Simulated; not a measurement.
# GaP: rattled cells, part 2 of 2

The task, for GaP: see what random moves of the atoms cost.

DFT PBE, scalar-relativistic, plane waves, PAW.

**11. Point rms move = 0.120 Å**

Input file input.yaml:

```yaml
crystal:
  lattice:
    - [5.3787282889, 0.0112905406, 0.0495555782]
    - [-0.0112905406, -5.4909311471, -0.0137838928]
    - [-0.0495555782, -0.0137838928, -5.494602146]
  atoms:
    - { symbol: Ga, position: [0.0037579342, 0.4987439637, 0.5063379024] }
    - { symbol: Ga, position: [0.4989686725, -0.0078934576, 0.5221499033] }
    - { symbol: Ga, position: [0.4931012142, 0.5242269943, 0.0053240091] }
    - { symbol: Ga, position: [-0.0071115839, 0.0055680815, -0.0185778713] }
    - { symbol: P, position: [0.7319506531, 0.7369528195, 0.7673326785] }
    - { symbol: P, position: [0.2616576788, 0.2527289911, 0.7252413149] }
    - { symbol: P, position: [0.2560212101, 0.7452449691, 0.2328660624] }
    - { symbol: P, position: [0.761654221, 0.2444276384, 0.2593260007] }
basis:
  ecutwfc: 420
kpoints:
  mp_grid: { grid: [6, 6, 6] }
hamiltonian:
  xc: pbe
scf:
  occupations: { method: gaussian, width: 0.05 }
output:
  forces: true
  stress: true
  eigenvalues: true
```

Run with:

```sh
dft run input.yaml --threads 2 --pin off --max-ram 5120MiB --backend cpu --events-out ev --progress --plain --runs-dir out
```

What it wrote, cut to the lines that bear on the results:

```text
[...]
SCF converged after 7 iterations
Free energy (F): -18157.388850 eV
[...]
E sigma→0 (E₀):  -18157.388850 eV
Fermi energy:    7.764244 eV
[...]
--- Forces (eV/Å), atoms counted from 1 ---
  atom   1  Ga    -0.36084354    -0.61538314     0.76986256
  atom   2  Ga     0.49103655     0.23695563     1.85348111
  atom   3  Ga     0.25876605     2.95299478    -0.40165065
  atom   4  Ga     0.53276127    -0.28037883    -0.51635672
  atom   5  P      1.81361456    -0.65048601     1.43303359
  atom   6  P     -0.45475000    -0.23995802    -1.96127990
  atom   7  P     -1.41968592    -1.36627676    -1.62623046
  atom   8  P     -0.86089811    -0.03746927     0.44913745
[...]
--- Stress (GPa, compression-positive) ---
        5.042110       1.236206       0.725854
        1.236206       3.217526       0.219668
        0.725854       0.219668       2.861807
  P = ⅓ Tr σ = 3.7071 GPa (37.071 kbar)
--- Band table (eV; the first three rows and the last of 112) ---
[...]
```

It took 47 s on 2 threads of Arm Neoverse V1, shared host; peak memory 0.77 GiB.

**12. Variant: dispersion d3bj, eigensolver.kind davidson**

input.yaml, as its differences from that of step 11:

```diff
@@ -20,7 +20,9 @@
   xc: pbe
+  dispersion: d3bj
 scf:
   occupations: { method: gaussian, width: 0.05 }
+  eigensolver: { kind: davidson }
 output:
   forces: true
+  eigenvalues: true
   stress: true
-  eigenvalues: true
```

Run with:

```sh
dft run input.yaml --threads 2 --pin off --max-ram 5120MiB --backend cpu --events-out ev --progress --plain --runs-dir out
```

What it wrote, cut to the lines that bear on the results:

```text
Warning: RAYON_NUM_THREADS=2 ignored (pool sized by the plan → 2); use --threads N
[...]
[... 4 set-up lines as earlier in the session ...]
[...]
Crystal: 8 atoms, lattice volume = 162.264 Å³
Basis set: ecut = 420 eV, 3155 PW (Γ), exchange–correlation on 72×80×80 points (8 copies of the dense FFT grid, shifted against one another)
Bands: 44, of which v1, the nominal top of the filled ones, is band 36 counted from 1 (35 counted from 0)
[... 2 set-up lines as earlier in the session ...]
k-points: 112 of 216 (time reversal used)
[...]
SCF iter   6: F=-18159.914549 eV  HF=-18159.914549 eV  |F-HF|=1.22e-7  |Δ(HF+E_count)|=   3.19e-6  Δρ=6.28e-6  dr2=6.32e-8  ethr=2.20e-9  ⟨swp⟩=3.8  Hψ=10907  notcnv=0
[...]
SCF converged after 6 iterations
Free energy (F): -18159.914549 eV
[...]
E sigma→0 (E₀):  -18159.914549 eV
Fermi energy:    7.764331 eV
[...]
--- Forces (eV/Å), atoms counted from 1 ---
  atom   1  Ga    -0.36192086    -0.61692737     0.77059125
  atom   2  Ga     0.49117163     0.23558006     1.85533466
  atom   3  Ga     0.25843661     2.95501134    -0.40420730
  atom   4  Ga     0.53280672    -0.28268613    -0.51831532
  atom   5  P      1.81725778    -0.64985277     1.43653785
  atom   6  P     -0.45480894    -0.23836755    -1.96396299
  atom   7  P     -1.42015454    -1.36613275    -1.62796420
  atom   8  P     -0.86278098    -0.03661614     0.45198871
[...]
--- Stress (GPa, compression-positive) ---
        2.339634       1.235136       0.723093
        1.235136       0.510479       0.218166
        0.723093       0.218166       0.157803
  P = ⅓ Tr σ = 1.0026 GPa (10.026 kbar)
--- Band table (eV; the first three rows and the last of 112) ---
[...]
```

Run time: 81 s. Hardware: 2 threads of Arm Neoverse V1, shared host; peak memory 0.65 GiB.

| run | ending | energy change | pressure (GPa) | gap (eV) | force (eV/Å) | cycles | time |
| --- | --- | --- | --- | --- | --- | --- | --- |
| step 11 | converged | 0 | 3.7 | 0.97 | 2.99 | 7 | 47 s |
| variant | converged | -315.7 meV/atom (offset of the dispersion model) | 1.0 | 0.97 | 2.99 | 6 | 81 s |

Changing the dispersion term and solver moves the energy by -315.7 meV/atom, and the pressure goes from 3.7 to 1.0 GPa. The dispersion term adds attraction between atoms and pulls the pressure down. Cost: 6 SCF cycles against 7, 81 s against 47 s.

**13. rms move = 0.197 Å**

Input file input.yaml:

```yaml
crystal:
  lattice:
    - [5.4505, 0.0, 0.0]
    - [0.0, -5.4505, 0.0]
    - [0.0, 0.0, -5.4505]
  atoms:
    - { symbol: Ga, position: [-0.0242982449, 0.4982674518, 0.4966940625] }
    - { symbol: Ga, position: [0.5011179718, -0.0132336561, 0.4744946165] }
    - { symbol: Ga, position: [0.5014093359, 0.4890176774, -0.0344337394] }
    - { symbol: Ga, position: [0.0227065034, 0.015988729, -0.0147607676] }
    - { symbol: P, position: [0.7126800601, 0.7698158249, 0.7379896851] }
    - { symbol: P, position: [0.2708887826, 0.243348523, 0.7970466329] }
    - { symbol: P, position: [0.2497332966, 0.7605360602, 0.2538152563] }
    - { symbol: P, position: [0.7657622945, 0.2362593897, 0.2891542536] }
basis:
  ecutwfc: 420
kpoints:
  mp_grid: { grid: [6, 6, 6] }
hamiltonian:
  xc: pbe
scf:
  occupations: { method: gaussian, width: 0.05 }
output:
  forces: true
  stress: true
  eigenvalues: true
```

Run with:

```sh
dft run input.yaml --threads 2 --pin off --max-ram 5120MiB --backend cpu --events-out ev --progress --plain --runs-dir out
```

What it wrote, cut to the lines that bear on the results:

```text
Warning: RAYON_NUM_THREADS=2 ignored (pool sized by the plan → 2); use --threads N
[...]
[... 4 set-up lines as earlier in the session ...]
[...]
Crystal: 8 atoms, lattice volume = 161.923 Å³
Basis set: ecut = 420 eV, 3119 PW (Γ), exchange–correlation on 80×80×80 points (8 copies of the dense FFT grid, shifted against one another)
Bands: 44, of which v1, the nominal top of the filled ones, is band 36 counted from 1 (35 counted from 0)
[... 2 set-up lines as earlier in the session ...]
k-points: 112 of 216 (time reversal used)
[...]
SCF iter   7: F=-18155.726446 eV  HF=-18155.726446 eV  |F-HF|=1.25e-8  |Δ(HF+E_count)|=   3.96e-7  Δρ=2.81e-6  dr2=1.52e-8  ethr=1.39e-10  ⟨swp⟩=10.3  Hψ=20321  notcnv=0
[...]
SCF converged after 7 iterations
Free energy (F): -18155.726446 eV
[...]
E sigma→0 (E₀):  -18155.726446 eV
Fermi energy:    7.761534 eV
[...]
--- Forces (eV/Å), atoms counted from 1 ---
  atom   1  Ga     1.76046557    -1.61876308    -1.67153508
  atom   2  Ga    -1.08461437    -1.31366451    -0.82046314
  atom   3  Ga     1.98446617    -2.32370982    -3.57442917
  atom   4  Ga    -2.59495359     1.93624102    -1.99586967
  atom   5  P      2.66617678     0.92567656    -1.21374005
  atom   6  P     -1.13982416     0.43270912     4.96022057
  atom   7  P     -0.93453680     1.83804607     1.09643564
  atom   8  P     -0.65718159     0.12346469     3.21940496
[...]
--- Stress (GPa, compression-positive) ---
        7.745393      -8.152191      -2.157739
       -8.152191       9.226753       0.013976
       -2.157739       0.013976       5.412721
  P = ⅓ Tr σ = 7.4616 GPa (74.616 kbar)
--- Band table (eV; the first three rows and the last of 112) ---
[...]
```

It took 47 s on 2 threads of Arm Neoverse V1, shared host; peak memory 0.77 GiB.

**14. All points together**

The scan, with free energies counted from the undisturbed cell:

| rms move (Å) | ΔE (meV/atom) | largest force (eV/Å) | shortest distance (Å) | pressure (GPa) | gap on the mesh (eV) |
| --- | --- | --- | --- | --- | --- |
| 0.000 | 0.0 | 0.00 | 2.36 | 2.5 | 1.59 |
| 0.102 | 168.5 | 2.33 | 2.16 | 10.9 | 0.75 |
| 0.120 | 101.5 | 2.99 | 2.18 | 3.7 | 0.97 |
| 0.197 | 309.3 | 5.11 | 2.05 | 7.5 | 0.55 |
| 0.468 | 2995.1 | 61.60 | 1.41 | 38.9 | 0.00 |
| 0.570 | 971.8 | 6.67 | 2.00 | 8.1 | 0.00 |

Where the gap reads zero, the mesh chosen for the insulator is on the coarse side.

**15. Summary of results**

The summary covers parts 1 to 2.

```
                                                                                                    quantity                                                   value
                                                                                              costliest cell               2995.1 meV/atom at an rms move of 0.468 Å
                                                     step 5, run with dr2_threshold 1.0e-14 (against step 4)                                converged, 21 SCF cycles
step 8, run with occupations.method fermi_dirac, occupations.width 0.3, preconditioner none (against step 7)                                           +4.7 meV/atom
                                                               step 10, run with same input (against step 9)                                            0.0 meV/atom
                              step 12, run with dispersion d3bj, eigensolver.kind davidson (against step 11)  -315.7 meV/atom; the pressure goes from 3.7 to 1.0 GPa
```

What this shows: The cost runs from 101.5 to 2995.1 meV/atom. Energy over the square of the rms move lies between 3.0 and 16.3 eV/Å² per atom; a harmonic solid under isotropic random moves would keep it roughly constant, while strain and close contacts change it. The gap on the mesh, 1.59 eV at the start, reads zero at rms move = 0.468. Where forces pass 15 eV/Å atoms stand far too close, the PAW spheres overlap strongly and those numbers are rough.
